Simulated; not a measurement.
# Hf2InC: one candidate structure, part 3 of 3

Where does Hf2InC go from the start given, structure listed in a database for this formula (P6_3/mmc, No. 194)?

DFT PBE, scalar-relativistic, plane waves, PAW.

## 4. Variant: structure, occupations.method methfessel_paxton, occupations.width 0.3, scf.algorithm density_mixing

Input file input.yaml:

```yaml
crystal:
  lattice:
    - [3.326746624, 0.0, 0.0]
    - [-1.663373312, 2.8810470884, 0.0]
    - [0.0, 0.0, 14.885442849]
  atoms:
    - { symbol: Hf, position: [0.6666666667, 0.3333333333, 0.5819464663] }
    - { symbol: Hf, position: [0.3333333333, 0.6666666667, 0.0819464663] }
    - { symbol: Hf, position: [0.3333333333, 0.6666666667, 0.4180535337] }
    - { symbol: Hf, position: [0.6666666667, 0.3333333333, 0.9180535337] }
    - { symbol: In, position: [0.6666666667, 0.3333333333, 0.25] }
    - { symbol: In, position: [0.3333333333, 0.6666666667, 0.75] }
    - { symbol: C, position: [0.0, 0.0, 0.5] }
    - { symbol: C, position: [0.0, 0.0, 0.0] }
basis:
  ecutwfc: 420
kpoints:
  mp_grid: { grid: [12, 12, 4] }
hamiltonian:
  xc: pbe
scf:
  occupations: { method: methfessel_paxton, width: 0.3 }
  algorithm: density_mixing
output:
  forces: true
  eigenvalues: true
  stress: true
```

The run is started by

```console
> dft run input.yaml --threads 1 --pin off --max-ram 2560MiB --backend cpu --events-out ev --progress --plain --runs-dir out
```

Standard output (excerpt; [...] marks lines left out):

```text
Warning: RAYON_NUM_THREADS=1 ignored (pool sized by the plan → 1); use --threads N
[...]
Pseudopotentials: kind: paw
Pseudopotential: Hf, paw, valence charge 26, recommended cutoff 420 eV (normal), Hf.paw
Pseudopotential: In, paw, valence charge 13, recommended cutoff 420 eV (normal), In.paw
Pseudopotential: C, paw, valence charge 4, recommended cutoff 420 eV (normal), C.paw
Functional definition: PBE
[...]
Crystal: 8 atoms, lattice volume = 142.670 Å³
[...]
  atom   5  In     0.00000000    -0.00000000     0.00000000
  atom   6  In     0.00000000     0.00000000     0.00000000
  atom   7  C      0.00000000     0.00000000     0.00000000
  atom   8  C      0.00000000     0.00000000     0.00000000
[...]
--- Stress (GPa, compression-positive) ---
        0.019263       0.000000       0.000000
        0.000000       0.019263       0.000000
        0.000000       0.000000      -0.035732
  P = ⅓ Tr σ = 0.0009 GPa (0.009 kbar)
--- Band table (eV; the first three rows and the last of 57) ---
[...]
```

It took 41 s on 1 thread of Arm Neoverse V1, shared host; peak memory 0.71 GiB.

```csv
run,ending,energy change,pressure (GPa),gap (eV),force (eV/Å),cycles,time
step 3,converged,0,0.0,0.00,0.00,-,5.3 min
variant,converged,+0.2 meV/atom (σ→0),0.0,0.00,0.01,8,41 s
```

Changing the smearing and solver hardly moves the energy: +0.2 meV/atom.

## 5. Results

This closing draws on all 3 parts. Changes of volume or cell count from the first structure of part 1.

Formation energies count from the elements, computed with the same settings in runs not shown here.

```
                          quantity                                                                        value
                              cell  a = 3.327 Å, b = 3.327 Å, c = 14.885 Å, α = 90.00°, β = 90.00°, γ = 120.00°
                       space group                                                           P6_3/mmc (No. 194)
                            volume                                                                17.83 Å³/atom
                   gap on the mesh                                                                 none (metal)
formation energy from the elements                                                               -0.701 eV/atom
```

What this shows: The space group stayed P6_3/mmc, and from the first guess the volume went from 17.52 to 17.83 Å³/atom. With -0.70 eV/atom it lies under the elements, which doesn't yet make it stable against other compounds of them. The runs treat Hf without spin-orbit coupling.
